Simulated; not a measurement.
# KP2Rh2 (I4/mmm): convergence with wavefunction cutoff

Aim: find how far wavefunction cutoff must go before the results for KP2Rh2 settle, at r2SCAN. This setting moves, with any that are tied to it; all else stays.

Program: an electronic-structure code. These are calculated values, not measurements. Logs are shortened: lines on timing, memory, paths and dates and some standing lists are left out, and cuts for length are marked.

### 1 The crystal as given

The structure is tetragonal, space group I4/mmm (No. 139). The conventional cell has a = 3.884 Å, b = 3.884 Å, c = 12.986 Å, α = 90.00°, β = 90.00°, γ = 90.00°. Rh (site symmetry -4m2) has 4 P at 2.41 Å and 4 Rh at 2.75 Å as nearest neighbours. Around K (site symmetry 4/mmm) lie 8 P at 3.29 Å and 8 Rh at 3.78 Å. P (site symmetry 4mm) is surrounded by 4 Rh at 2.41 Å.

### 2 With wavefunction cutoff 200 eV

The input, input.yaml:

```yaml
crystal:
  lattice:
    - [-1.942, 1.942, 6.493]
    - [1.942, -1.942, 6.493]
    - [1.942, 1.942, -6.493]
  atoms:
    - { symbol: Rh, position: [0.25, 0.75, 0.5] }
    - { symbol: Rh, position: [0.75, 0.25, 0.5] }
    - { symbol: K, position: [0.0, 0.0, 0.0] }
    - { symbol: P, position: [0.64, 0.64, 0.0] }
    - { symbol: P, position: [0.36, 0.36, 0.0] }
hamiltonian:
  xc: r2scan
  pseudopotentials: { kind: paw }
kpoints:
  mp_grid: { grid: [8, 8, 8] }
scf:
  occupations: { method: fermi_dirac, width: 0.05 }
output:
  forces: true
  stress: true
  eigenvalues: true
basis:
  ecutwfc: "200 eV"
```

Potentials or basis: built-in PAW.

On the command line:

```sh
$ dft run input.yaml --threads 2 --pin off --max-ram 5632MiB --backend cpu --events-out ev --progress --plain --runs-dir out
```

The log of the run:

```text
Warning: basis.ecutwfc = 200 eV is below the records' recommended 500 eV, and the density's cutoff is lower with it unless basis.ecutrho_ratio is high enough to keep the records' density cutoff: compare with a run at a higher cutoff
Warning: RAYON_NUM_THREADS=2 ignored (pool sized by the plan → 2); use --threads N
basis.fft_grid_basis auto: the FFT boxes are laid along the combinations [[1, 0, 1], [0, 1, 1], [0, 0, 1]] of the cell's own vectors, 3.884, 3.884 and 7.050 Å long. The dense box has 18×18×36 points. Along the cell's own vectors, as sized, it would have 36×36×36, 4.00 times as many. Of the 16 symmetry operations that the crystal satisfies within crystal.symmetry.tolerance (time reversal apart; of a slab, those that keep its plane) the dense box along the cell's own vectors carries 16, and the one as laid loses 12 of those. basis.fft_grid_basis: typed keeps the cell's own vectors: state it where this run's energies or levels are differenced outside the engine with another run's, or held beside a run that keeps those vectors.
Engine: dft, aarch64-unknown-linux-gnu
Pseudopotentials: kind: paw
Pseudopotential: Rh, paw, valence charge 17, recommended cutoff 500 eV (meta_gga), Rh.paw
Pseudopotential: K, paw, valence charge 9, recommended cutoff 500 eV (meta_gga), K.paw
Pseudopotential: P, paw, valence charge 5, recommended cutoff 500 eV (meta_gga), P.paw
Functional definition: r2SCAN
  parameter k0 = 0.174
  parameter k1 = 0.065
  parameter a1 = 4.9479
  exchange = r2scan_x(k0 = k0, k1 = k1, a1 = a1)
  correlation = r2scan_c
Crystal: 5 atoms, lattice volume = 97.950 Å³
Basis set: ecut = 200 eV, 627 PW (Γ), FFT grids on a1+a3, a2+a3, a3, exchange–correlation on 72×72×144 points (64 copies of the dense FFT grid, shifted against one another)
Bands: 32, of which v1, the nominal top of the filled ones, is band 27 counted from 1 (26 counted from 0)
Symmetry: 16 space group operations
Space group: I4/mmm (ITA 139), of the structure as read, at distance tolerance 4.6e-5 Å
k-points: 59 of 512
Non-local potential: Rh, projectors of the file, l = 0: 3, l = 1: 2, l = 2: 2, l = 3: 1
Non-local potential: K, projectors of the file, l = 0: 3, l = 1: 2, l = 2: 2
Non-local potential: P, projectors of the file, l = 0: 2, l = 1: 2, l = 2: 2
PAW form: soft (Blöchl's): semilocal exchange-correlation on the pseudo side does not see the compensation charge
PAW frozen core: Rh, regenerated for the run's functional (the file was generated under x = pbe(κ = 0.804, μ = 0.2195149727645171), c = pbe(β = 0.06672455060314922))
PAW frozen core: K, regenerated for the run's functional (the file was generated under x = pbe(κ = 0.804, μ = 0.2195149727645171), c = pbe(β = 0.06672455060314922))
PAW frozen core: P, regenerated for the run's functional (the file was generated under x = pbe(κ = 0.804, μ = 0.2195149727645171), c = pbe(β = 0.06672455060314922))
PAW one-centre angular grid: Rh, 590 points (default); XC on 160 Gauss nodes
PAW one-centre angular grid: K, 302 points (default); XC on 160 Gauss nodes
PAW one-centre angular grid: P, 302 points (default); XC on 160 Gauss nodes
Initial density: superposition of atomic densities (neutral atoms: chi_scale 0, normalization atom), corrected by the library's trained network
Initial wavefunctions: pseudopotential atomic-orbital guess
Functional: x = r2scan, c = r2scan; τ floored in thin density (d = 2e-4 eV/Å³)
SCF iter   1: F=—  HF=-15873.500762 eV  |F-HF|=—  |Δ(HF+E_count)|=         —  Δρ=1.10e-1  dr2=7.32e0  dr2_τ=1.57e0  ethr=1.77e-3  ⟨swp⟩=6.7  Hψ=8026  notcnv=0
preconditioner: auto → LDOS  [metal: Δε(μ)=0.040 eV  Ē_g=8.976 eV  σ=0.050 eV  W_gap=0.19  n_scr=24 (ndim 8)  ℏωp=22.2 eV  f_vac=0.014  D(μ)=1.68/eV (n_scr^D=10)  β→1.0]
SCF iter   2: F=—  HF=-15873.320644 eV  |F-HF|=—  |Δ(HF+E_count)|=   1.80e-1  Δρ=8.44e-2  dr2=7.60e0  dr2_τ=9.28e-1  ethr=1.77e-3  ⟨swp⟩=3.0  Hψ=5214  notcnv=0
SCF iter   3: F=—  HF=-15871.708198 eV  |F-HF|=—  |Δ(HF+E_count)|=    1.61e0  Δρ=6.49e-3  dr2=2.48e-2  dr2_τ=7.31e-3  ethr=1.77e-3  ⟨swp⟩=2.3  Hψ=4264  notcnv=0  defer=5
SCF iter   4: F=—  HF=-15871.708504 eV  |F-HF|=—  |Δ(HF+E_count)|=   3.05e-4  Δρ=1.82e-3  dr2=3.52e-3  dr2_τ=1.14e-4  ethr=4.69e-5  ⟨swp⟩=2.3  Hψ=3086  notcnv=0  defer=5
SCF iter   5: F=—  HF=-15871.707832 eV  |F-HF|=—  |Δ(HF+E_count)|=   6.72e-4  Δρ=2.64e-4  dr2=3.82e-5  dr2_τ=5.14e-6  ethr=6.64e-6  ⟨swp⟩=2.0  Hψ=2705  notcnv=0  defer=5
SCF iter   6: F=—  HF=-15871.707857 eV  |F-HF|=—  |Δ(HF+E_count)|=   2.51e-5  Δρ=3.81e-5  dr2=1.24e-6  dr2_τ=6.29e-8  ethr=7.20e-8  ⟨swp⟩=2.1  Hψ=3014  notcnv=0  defer=5
SCF iter   7: F=-15871.707858 eV  HF=-15871.707858 eV  |F-HF|=1.16e-8  |Δ(HF+E_count)|=   6.69e-7  Δρ=6.95e-6  dr2=3.44e-8  dr2_τ=4.14e-9  ethr=1.89e-10  ⟨swp⟩=7.4  Hψ=8961  notcnv=0
SCF 1 converged in 7 iterations: F = -15871.707858 eV  dr2 = 3.44e-8
SCF converged after 7 iterations
Free energy (F): -15871.707858 eV
Harris-Foulkes:  -15871.707858 eV  (|F-HF|=1.16e-8)
Internal energy: -15871.694839 eV  (E = F + TS)
E sigma→0 (E₀):  -15871.701348 eV
Entropy (-TS):   -0.013019 eV (-2.604 meV/atom)
Fermi energy:    11.054538 eV
--- Per-component energies (eV) ---
  E_band       = -638.428348
  E_kinetic    = 1593.221552
  E_local      = -7012.685929  (includes V_loc(G=0)·N_el)
  E_nonlocal   = 707.928812
  E_hartree    = 2763.508902
  E_xc         = -694.353085
  E_vxc        = -960.442047  (∫ρ·V_xc dr)
  E_paw        = -9118.249666  (= ΣΔE_a)
  E_vpaw       = -554.209724  (= ΣTr[D̂ρ^β])
  E_aug_tail   = 0.000860  (compensation charges beyond the density's cutoff)
  E_vtau       = 60.725335  (kinetic-family band-sum trace: ∫τ·v_τ [+ j·A + Jᵃ·Aᵃ] dr)
  E_ewald      = -4109.948497
  E_core_change = -1.117788  (= ΣΔE_core)
  E_smearing   = -0.013019  (= −TS)
  E_closure    = -0.000000  (closes the sum)
  Σ components = -15871.707858   (vs F -15871.707858, Δ=0.00e0)
--- Forces (eV/Å), atoms counted from 1 ---
  atom   1  Rh     0.00000000    -0.00000000     0.00000000
  atom   2  Rh    -0.00000000    -0.00000000     0.00000000
  atom   3  K     -0.00000000     0.00000000     0.00000000
  atom   4  P      0.00000000    -0.00000000     2.99761444
  atom   5  P      0.00000000    -0.00000000    -2.99761444
  max |Σ_I F_I| component: 1.78e-15 eV/Å
--- Stress (GPa, compression-positive) ---
       -7.717975       0.000000       0.000000
        0.000000      -7.717975       0.000000
        0.000000       0.000000      -9.806692
  P = ⅓ Tr σ = -8.4142 GPa (-84.142 kbar)
--- Band table (eV; the first three rows and the last of 59) ---
  k-point 0: bands = ["-72.5689", "-72.5043", "-39.1710", "-39.1710", "-38.9494", "-38.7431", "-38.7431", "-38.6042", "-21.2360", "-3.8976", "-3.8003", "-3.8003", "-1.4096", "-0.1030", "4.7114", "5.2009", "5.5645", "5.5645", "6.0768", "7.6161", "7.6161", "8.8138", "8.8216", "9.7970", "10.6878", "10.6878", "11.0647", "12.7597", "13.4060", "13.4060", "14.3399", "14.5465"]
  k-point 1: bands = ["-72.5786", "-72.5447", "-39.2169", "-39.1217", "-38.9183", "-38.8943", "-38.7791", "-38.7618", "-21.2358", "-3.8938", "-3.8769", "-3.8409", "-1.1692", "-0.1439", "4.9983", "5.2180", "5.4685", "5.6929", "6.1567", "7.2111", "7.4866", "8.6432", "8.7670", "9.4811", "9.7519", "10.0658", "11.3808", "12.3596", "12.6258", "12.9988", "15.2727", "15.8123"]
  k-point 2: bands = ["-72.5617", "-72.5593", "-39.2447", "-38.9740", "-38.9677", "-38.8466", "-38.8462", "-38.7537", "-21.2241", "-3.9644", "-3.9189", "-3.8433", "-0.6540", "-0.0612", "4.8238", "5.7067", "6.1760", "6.2190", "6.2359", "7.0495", "7.3583", "8.2396", "8.4486", "8.8727", "9.1614", "9.1974", "11.2683", "11.5334", "12.1014", "12.5610", "16.2789", "16.9811"]
  k-point 58: bands = ["-72.5533", "-72.5059", "-39.1748", "-39.1748", "-38.8806", "-38.8542", "-38.5465", "-38.5465", "-21.2332", "-3.9697", "-3.7733", "-3.7733", "-1.0452", "-0.4763", "4.6396", "5.4142", "5.4142", "5.4431", "6.4277", "7.6799", "7.6799", "8.4358", "10.2130", "10.3980", "10.5210", "10.8452", "10.8452", "10.9099", "13.5073", "13.5073", "15.1197", "15.6581"]
```

Wall time 3.4 s (2 threads of Arm Neoverse V2, shared host); peak memory 0.39 GiB.

What came out:

```
Free energy            : -15871.7079 eV
Pressure               : -8.4 GPa
Largest force          : 2.998 eV/Å
Band gap on the k mesh : none (metal or under the smearing width)
```

### 3 With wavefunction cutoff 250 eV

Changes to input.yaml since step 2:

```diff
@@ -23,2 +23,2 @@
 basis:
-  ecutwfc: "200 eV"
+  ecutwfc: "250 eV"
```

Potentials or basis: built-in PAW.

On the command line:

```sh
$ dft run input.yaml --threads 2 --pin off --max-ram 5632MiB --backend cpu --events-out ev --progress --plain --runs-dir out
```

Wall time 4.2 s (2 threads of Arm Neoverse V2, shared host); peak memory 0.45 GiB.

Results:

```
Free energy            : -15891.5048 eV
Pressure               : -4.1 GPa
Largest force          : 2.445 eV/Å
Band gap on the k mesh : none (metal or under the smearing width)
```

### 4 With wavefunction cutoff 300 eV

Changes to input.yaml since step 3:

```diff
@@ -23,2 +23,2 @@
 basis:
-  ecutwfc: "250 eV"
+  ecutwfc: "300 eV"
```

On the command line:

```sh
$ dft run input.yaml --threads 2 --pin off --max-ram 5632MiB --backend cpu --events-out ev --progress --plain --runs-dir out
```

It took 5.5 s on 2 threads of Arm Neoverse V2, shared host; peak memory 0.47 GiB.

Results:

* Free energy: -15894.7312 eV
* Pressure: -5.3 GPa
* Largest force: 2.464 eV/Å
* Band gap on the k mesh: none (metal or under the smearing width)

### 5 With wavefunction cutoff 350 eV

Changes to input.yaml since step 4:

```diff
@@ -23,2 +23,2 @@
 basis:
-  ecutwfc: "300 eV"
+  ecutwfc: "350 eV"
```

On the command line:

```sh
$ dft run input.yaml --threads 2 --pin off --max-ram 5632MiB --backend cpu --events-out ev --progress --plain --runs-dir out
```

Wall time 6.7 s (2 threads of Arm Neoverse V2, shared host); peak memory 0.51 GiB.

What came out:

- Free energy: -15895.1456 eV
- Pressure: -5.4 GPa
- Largest force: 2.496 eV/Å
- Band gap on the k mesh: none (metal or under the smearing width)

### 6 With wavefunction cutoff 400 eV

Changes to input.yaml since step 5:

```diff
@@ -23,2 +23,2 @@
 basis:
-  ecutwfc: "350 eV"
+  ecutwfc: "400 eV"
```

Potentials or basis: built-in PAW.

On the command line:

```sh
$ dft run input.yaml --threads 2 --pin off --max-ram 5632MiB --backend cpu --events-out ev --progress --plain --runs-dir out
```

It took 8.7 s on 2 threads of Arm Neoverse V2, shared host; peak memory 0.57 GiB.

The run converged. Its results:

```yaml
Free_energy: -15895.1859 eV
Pressure: -5.4 GPa
Largest_force: 2.504 eV/Å
Band_gap_on_the_k_mesh: none (metal or under the smearing width)
```

### 7 With wavefunction cutoff 450 eV

Changes to input.yaml since step 6:

```diff
@@ -23,2 +23,2 @@
 basis:
-  ecutwfc: "400 eV"
+  ecutwfc: "450 eV"
```

On the command line:

```sh
$ dft run input.yaml --threads 2 --pin off --max-ram 5632MiB --backend cpu --events-out ev --progress --plain --runs-dir out
```

It took 10 s on 2 threads of Arm Neoverse V2, shared host; peak memory 0.6 GiB.

Results (log left out):

```yaml
Free_energy: -15895.1918 eV
Pressure: -5.4 GPa
Largest_force: 2.506 eV/Å
Band_gap_on_the_k_mesh: none (metal or under the smearing width)
```

### 8 With wavefunction cutoff 500 eV

Changes to input.yaml since step 7:

```diff
@@ -23,2 +23,2 @@
 basis:
-  ecutwfc: "450 eV"
+  ecutwfc: "500 eV"
```

On the command line:

```sh
$ dft run input.yaml --threads 2 --pin off --max-ram 5632MiB --backend cpu --events-out ev --progress --plain --runs-dir out
```

Run time: 11 s. Hardware: 2 threads of Arm Neoverse V2, shared host; peak memory 0.67 GiB.

It converged, with:

| Quantity | Value |
| --- | --- |
| Free energy | -15895.1946 eV |
| Pressure | -5.4 GPa |
| Largest force | 2.506 eV/Å |
| Band gap on the k mesh | none (metal or under the smearing width) |

### 9 With wavefunction cutoff 600 eV

Changes to input.yaml since step 8:

```diff
@@ -23,2 +23,2 @@
 basis:
-  ecutwfc: "500 eV"
+  ecutwfc: "600 eV"
```

Potentials or basis: built-in PAW.

On the command line:

```sh
$ dft run input.yaml --threads 2 --pin off --max-ram 5632MiB --backend cpu --events-out ev --progress --plain --runs-dir out
```

Wall time 14 s (2 threads of Arm Neoverse V2, shared host); peak memory 0.75 GiB.

Results (log left out):

- Free energy: -15895.1970 eV
- Pressure: -5.4 GPa
- Largest force: 2.506 eV/Å
- Band gap on the k mesh: none (metal or under the smearing width)

### 10 With wavefunction cutoff 800 eV

Changes to input.yaml since step 9:

```diff
@@ -23,2 +23,2 @@
 basis:
-  ecutwfc: "600 eV"
+  ecutwfc: "800 eV"
```

On the command line:

```sh
$ dft run input.yaml --threads 2 --pin off --max-ram 5632MiB --backend cpu --events-out ev --progress --plain --runs-dir out
```

Wall time 20 s (2 threads of Arm Neoverse V2, shared host); peak memory 0.99 GiB.

The run converged. Its results:

```yaml
Free_energy: -15895.1992 eV
Pressure: -5.4 GPa
Largest_force: 2.507 eV/Å
Band_gap_on_the_k_mesh: none (metal or under the smearing width)
```

### 11 The series at a glance

| wavefunction cutoff | energy less the tightest run, at zero smearing (meV/atom) | pressure (GPa) | largest force (eV/Å) | SCF cycles | CPU time (s) | peak memory (GiB) |
| --- | --- | --- | --- | --- | --- | --- |
| 200 eV | 4698.31 | -8.41 | 2.998 | 7 | 6.5 | 0.39 |
| 250 eV | 738.86 | -4.11 | 2.445 | 7 | 8.1 | 0.45 |
| 300 eV | 93.60 | -5.30 | 2.464 | 6 | 11 | 0.47 |
| 350 eV | 10.72 | -5.36 | 2.496 | 7 | 13 | 0.51 |
| 400 eV | 2.67 | -5.38 | 2.504 | 6 | 17 | 0.57 |
| 450 eV | 1.48 | -5.39 | 2.506 | 7 | 21 | 0.6 |
| 500 eV | 0.92 | -5.39 | 2.506 | 7 | 22 | 0.67 |
| 600 eV | 0.45 | -5.39 | 2.506 | 7 | 28 | 0.75 |
| 800 eV | 0.00 | -5.40 | 2.507 | 7 | 39 | 0.99 |

Against the tightest run, the energy stays within 1 meV/atom from 500 eV on; the pressure stays within 0.1 GPa from 300 eV on; the largest force stays within 0.005 eV/Å from 400 eV on. The tightest run that finished is the yardstick and may itself not be fully converged.

Caveats: the PAW data sets come from PBE, with cores solved anew for the run's functional, which leaves a small shift of forces and pressure; forces of over 1 eV/Å show positions far from the minimum, so gaps and moduli don't describe the material at rest.
